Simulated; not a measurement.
# CH₆InNSi: single points with varied inputs, part 2 of 2

Gaussian basis; the settings change from run to run. The steps go on from the part before.

## Step 7: RPBE/def2-TZVP

Options: atoms shaken by 0.08 Å, D3(BJ) dispersion, the search for lower states set to light.

in.yaml reads:

```yaml
crystal:
  periodic: [false, false, false]
  atoms:
    - {symbol: N, position_ang: [-0.350358, -0.396935, -1.726399]}
    - {symbol: C, position_ang: [-0.028898, -0.175480, -0.601737]}
    - {symbol: Si, position_ang: [0.395610, -1.528721, 0.690374]}
    - {symbol: In, position_ang: [-0.153999, 2.073669, 0.082903]}
    - {symbol: H, position_ang: [-0.613726, 0.396184, -2.303235]}
    - {symbol: H, position_ang: [0.294058, -2.899194, 0.017606]}
    - {symbol: H, position_ang: [-0.648569, -1.422088, 1.831762]}
    - {symbol: H, position_ang: [1.571775, -1.237022, 1.259924]}
    - {symbol: H, position_ang: [0.083630, 2.658195, 1.726841]}
    - {symbol: H, position_ang: [-0.598727, 2.927320, -1.306561]}
basis:
  gaussian: {orbitals: def2-TZVP}
hamiltonian: {xc: {name: RPBE}, dispersion: d3bj}
scf: {lower_state_search: light}
output: {forces: true}
```

Started as:

```console
dft run in.yaml --threads 4 --pin off --events-out ev --progress --plain --max-ram 10444MiB
```

Log (excerpt; [...] marks lines left out):

```text
Functional definition: RPBE
  name "RPBE"
  cite "Hammer, Hansen & Nørskov, Phys. Rev. B 59, 7413 (1999) doi:10.1103/PhysRevB.59.7413"
  cite "Perdew, Burke & Ernzerhof, Phys. Rev. Lett. 77, 3865 (1996) doi:10.1103/PhysRevLett.77.3865"
[...]
1239 factors; their error is unknown
[...]
mean field -15676.05507118 eV, -576.0843982541 hartree, gradient 4.9e-5 eV, S^2 0.000000; 0 other end points of the search recorded, 0 dependent functions left out
[...]
reference -15676.05513571 eV, -576.0844006257 hartree; 27, 27 occupied and 158, 158 virtual orbitals, 1239 factors
Total energy: -15677.40478172 eV, -576.1339992017 hartree
Atom 0 at    -0.350358    -0.396935    -1.726399 Å, force    -1.692690    -2.152568    -6.152793 eV/Å
Atom 1 at    -0.028898    -0.175480    -0.601737 Å, force     1.732815     2.003185     6.972070 eV/Å
Atom 2 at     0.395610    -1.528721     0.690374 Å, force    -4.073735    -0.807081    -1.596632 eV/Å
Atom 3 at    -0.153999     2.073669     0.082903 Å, force     0.374513    -1.239962     0.789118 eV/Å
Atom 4 at    -0.613726     0.396184    -2.303235 Å, force    -0.121754     0.609871    -0.459669 eV/Å
Atom 5 at     0.294058    -2.899194     0.017606 Å, force     0.195324     0.353378     0.371673 eV/Å
Atom 6 at    -0.648569    -1.422088     1.831762 Å, force     0.413861    -0.041519    -0.622098 eV/Å
Atom 7 at     1.571775    -1.237022     1.259924 Å, force     3.435358     0.698380     1.473113 eV/Å
Atom 8 at     0.083630     2.658195     1.726841 Å, force    -0.037133     0.117681    -0.109691 eV/Å
Atom 9 at    -0.598727     2.927320    -1.306561 Å, force    -0.226559     0.458634    -0.665090 eV/Å
Dipole moment:     0.060980     0.222589     0.048275 e Å
```

Wall time 0.75 s (4 threads of AMD EPYC 9R45, shared host); peak memory 0.26 GiB.

Largest force 7.458 eV/Å, dipole 1.13 D.

## Step 8: PBE0/def2-TZVPD

Options: atoms shaken by 0.03 Å, high accuracy, the search for lower states set to off.

in.yaml reads:

```yaml
crystal:
  periodic: [false, false, false]
  atoms:
    - {symbol: N, position_ang: [-0.416441, -0.464977, -1.714596]}
    - {symbol: C, position_ang: [-0.164691, -0.179687, -0.562313]}
    - {symbol: Si, position_ang: [0.339586, -1.535574, 0.706474]}
    - {symbol: In, position_ang: [-0.162317, 1.948251, 0.124675]}
    - {symbol: H, position_ang: [-0.708277, 0.321582, -2.236676]}
    - {symbol: H, position_ang: [0.292694, -2.897767, 0.096774]}
    - {symbol: H, position_ang: [-0.609450, -1.504381, 1.848673]}
    - {symbol: H, position_ang: [1.729648, -1.222558, 1.173109]}
    - {symbol: H, position_ang: [0.241804, 2.588624, 1.714070]}
    - {symbol: H, position_ang: [-0.614569, 2.904200, -1.183588]}
basis:
  gaussian: {orbitals: def2-TZVPD}
hamiltonian: {xc: {name: PBE0}}
accuracy: high
scf: {lower_state_search: off}
output: {forces: true}
```

The command is unchanged.

Log (excerpt; [...] marks lines left out):

```text
Functional definition: PBE0
  name "PBE0"
  cite "Adamo & Barone, J. Chem. Phys. 110, 6158 (1999) doi:10.1063/1.478522"
  cite "Perdew, Burke & Ernzerhof, Phys. Rev. Lett. 77, 3865 (1996) doi:10.1103/PhysRevLett.77.3865"
  parent pbe
[...]
4068 factors; integrals over basis functions are off by at most 3.9e-9 eV
[...]
mean field -15668.75053273 eV, -575.8159614171 hartree, gradient 6.3e-8 eV, S^2 0.000000; 0 other end points of the search recorded, 0 dependent functions left out
[...]
reference -15668.75053749 eV, -575.8159615923 hartree; 27, 27 occupied and 200, 200 virtual orbitals, 4068 factors
Total energy: -15668.75053749 eV, -575.8159615923 hartree
Atom 0 at    -0.416441    -0.464977    -1.714596 Å, force    -0.760164    -1.992039    -3.155377 eV/Å
Atom 1 at    -0.164691    -0.179687    -0.562313 Å, force     1.267819     0.582788     4.931519 eV/Å
Atom 2 at     0.339586    -1.535574     0.706474 Å, force     0.051816    -0.008389    -0.599759 eV/Å
Atom 3 at    -0.162317     1.948251     0.124675 Å, force     0.171154    -0.281150     0.845807 eV/Å
Atom 4 at    -0.708277     0.321582    -2.236676 Å, force    -0.353149     1.192328    -1.268813 eV/Å
Atom 5 at     0.292694    -2.897767     0.096774 Å, force     0.068768     0.075793     0.060056 eV/Å
Atom 6 at    -0.609450    -1.504381     1.848673 Å, force     0.027885     0.139250     0.083564 eV/Å
Atom 7 at     1.729648    -1.222558     1.173109 Å, force    -0.206124    -0.011414     0.038079 eV/Å
Atom 8 at     0.241804     2.588624     1.714070 Å, force    -0.075188    -0.164897    -0.365168 eV/Å
Atom 9 at    -0.614569     2.904200    -1.183588 Å, force    -0.192818     0.467731    -0.569909 eV/Å
Dipole moment:    -0.011302     0.277528     0.136422 e Å
Checks for a lower state left out: stability, starts, cluster_reference, orbital_swaps, neighbouring_geometries, increment
```

It took 6 s on 4 threads of AMD EPYC 9R45, shared host; peak memory 1.5 GiB.

Largest force 5.125 eV/Å, dipole 1.49 D.

## Step 9: PBEsol/def2-TZVP

Set apart from the defaults: D4 dispersion, high accuracy, the search for lower states set to light.

in.yaml reads:

```yaml
crystal:
  periodic: [false, false, false]
  atoms:
    - {symbol: N, position_ang: [-0.437516, -0.460312, -1.690335]}
    - {symbol: C, position_ang: [-0.124698, -0.161027, -0.492158]}
    - {symbol: Si, position_ang: [0.345753, -1.551957, 0.690726]}
    - {symbol: In, position_ang: [-0.146079, 1.953711, 0.145716]}
    - {symbol: H, position_ang: [-0.677801, 0.359814, -2.257880]}
    - {symbol: H, position_ang: [0.296368, -2.894736, 0.058676]}
    - {symbol: H, position_ang: [-0.582599, -1.491529, 1.854324]}
    - {symbol: H, position_ang: [1.716159, -1.268983, 1.201967]}
    - {symbol: H, position_ang: [0.235884, 2.588969, 1.700386]}
    - {symbol: H, position_ang: [-0.625491, 2.926059, -1.211432]}
basis:
  gaussian: {orbitals: def2-TZVP}
hamiltonian: {xc: {name: PBEsol}, dispersion: d4}
accuracy: high
scf: {lower_state_search: light}
output: {forces: true}
```

Same command.

Log (excerpt; [...] marks lines left out):

```text
Functional definition: PBEsol
  name "PBEsol"
  cite "Perdew et al., Phys. Rev. Lett. 100, 136406 (2008) doi:10.1103/PhysRevLett.100.136406"
  cite "Perdew, Burke & Ernzerhof, Phys. Rev. Lett. 77, 3865 (1996) doi:10.1103/PhysRevLett.77.3865"
  parent pbesol
[...]
3604 factors; integrals over basis functions are off by at most 6.7e-9 eV
[...]
mean field -15636.56598680 eV, -574.6332011698 hartree, gradient 8.5e-9 eV, S^2 0.000000; 0 other end points of the search recorded, 0 dependent functions left out
[...]
reference -15636.56599259 eV, -574.6332013827 hartree; 27, 27 occupied and 158, 158 virtual orbitals, 3604 factors
Total energy: -15636.64344426 eV, -574.6360476789 hartree
Atom 0 at    -0.437516    -0.460312    -1.690335 Å, force    -0.002920    -0.462271    -0.169914 eV/Å
Atom 1 at    -0.124698    -0.161027    -0.492158 Å, force     0.096709     0.038906     0.354997 eV/Å
Atom 2 at     0.345753    -1.551957     0.690726 Å, force    -0.033667     0.130775    -0.073833 eV/Å
Atom 3 at    -0.146079     1.953711     0.145716 Å, force     0.022695    -0.049576     0.059448 eV/Å
Atom 4 at    -0.677801     0.359814    -2.257880 Å, force    -0.128776     0.403440    -0.313895 eV/Å
Atom 5 at     0.296368    -2.894736     0.058676 Å, force    -0.009859    -0.197218    -0.101749 eV/Å
Atom 6 at    -0.582599    -1.491529     1.854324 Å, force    -0.124017     0.015431     0.163138 eV/Å
Atom 7 at     1.716159    -1.268983     1.201967 Å, force     0.185711     0.045411     0.074997 eV/Å
Atom 8 at     0.235884     2.588969     1.700386 Å, force     0.015112     0.059982     0.074392 eV/Å
Atom 9 at    -0.625491     2.926059    -1.211432 Å, force    -0.020988     0.015121    -0.067581 eV/Å
Dipole moment:     0.012003     0.243294     0.124354 e Å
```

Run time: 3.6 s. Hardware: 4 threads of AMD EPYC 9R45, shared host; peak memory 0.91 GiB.

Largest force 0.527 eV/Å, dipole 1.31 D.

## Step 10: CCSD/STO-3G

Options: finite nuclei.

in.yaml: that of step 9 with these lines changed.

```diff
@@ -14,6 +14,4 @@
 basis:
-  gaussian: {orbitals: def2-TZVP}
-hamiltonian: {xc: {name: PBEsol}, dispersion: d4}
-accuracy: high
-scf: {lower_state_search: light}
-output: {forces: true}
+  gaussian: {orbitals: STO-3G, nuclear_model: gaussian}
+hamiltonian: {xc: {name: HF}}
+correlation: {method: ccsd}
```

Launched as before.

Log (excerpt; [...] marks lines left out):

```text
Functional definition: HF
  name "HF"
  cite "Fock, Z. Phys. 61, 126 (1930) doi:10.1007/BF01340294"
  parent pbe
[...]
680 factors; integrals over basis functions are off by at most 1.0e-4 eV
[...]
mean field -164982.77358402 eV, -6063.0050998721 hartree, gradient 1.2e-6 eV, S^2 0.000000; 0 other end points of the search recorded, 0 dependent functions left out; unrestricted orbitals would lower it
25 core orbitals not correlated: weight in the atoms' cores, before any rotation towards them, 1.000 or more for the frozen orbitals, at most 0.000 for the correlated occupied ones
reference -164982.77358402 eV, -6063.0050998721 hartree; 16, 16 occupied and 11, 11 virtual orbitals, 680 factors
second order -5.25652124 eV of doubles, -0.00000000 eV of singles
cycle   1  -6.14266049 eV  change   -8.9e-1 eV  update   9.3e-2
[...]
cycle   9  -6.73932651 eV  change   -2.1e-5 eV  update   1.2e-5
Total energy: -164989.51291053 eV, -6063.2527655533 hartree
```

Run time: 0.3 s. Hardware: 4 threads of AMD EPYC 9R45, shared host.

T1 0.007.

## Step 11: All runs side by side

| level | charge | multiplicity | geometry | functions | energy (eV) | time |
| --- | --- | --- | --- | --- | --- | --- |
| r2SCAN0/STO-3G | 0 | 1 | relaxed | 52 | -165075.627 | 0.4 s |
| wPBEh/x2c-TZVPPall | 0 | 1 | shaken | 248 | -170533.960 | 3 s |
| wPBEh/def2-mTZVPP | 0 | 1 | relaxed | 136 | -15669.289 | 2.8 s |
| wB97/STO-3G | 0 | 1 | relaxed | 52 | -165078.634 | 0.4 s |
| PBEsol/def2-SVP | 1 | 2 | relaxed | 102 | -15622.791 | 0.7 s |
| RPBE/def2-TZVP | 0 | 1 | shaken | 185 | -15677.405 | 0.75 s |
| PBE0/def2-TZVPD | 0 | 1 | shaken | 227 | -15668.751 | 6 s |
| PBEsol/def2-TZVP | 0 | 1 | relaxed | 185 | -15636.643 | 3.6 s |
| CCSD/STO-3G | 0 | 1 | relaxed | 52 | -164989.513 | 0.3 s |

## Step 12: What came out

What follows sums up all 2 parts.

| quantity | value |
| --- | --- |
| runs | 9 |
| quickest | CCSD/STO-3G, 0.3 s |
| slowest | PBE0/def2-TZVPD, 6 s |
| spread of total energies, same state and geometry | 149442.0 eV |
| dipole, same state and geometry | 1.31 to 2.18 D |

What this shows: Run time spans a factor of 20, from CCSD/STO-3G to PBE0/def2-TZVPD. The jobs differ in tasks and options as well as level. The totals spread over 149442 eV; they can't be compared across methods or bases. At the PBE0-D4/def2-TZVP geometry and in the same state, the sound runs without point charges leave forces up to 4.52 eV/Å (wB97/STO-3G), against 7.5 eV/Å where the atoms were moved. At that geometry and state the dipole changes by 66 % between the lowest and highest value.
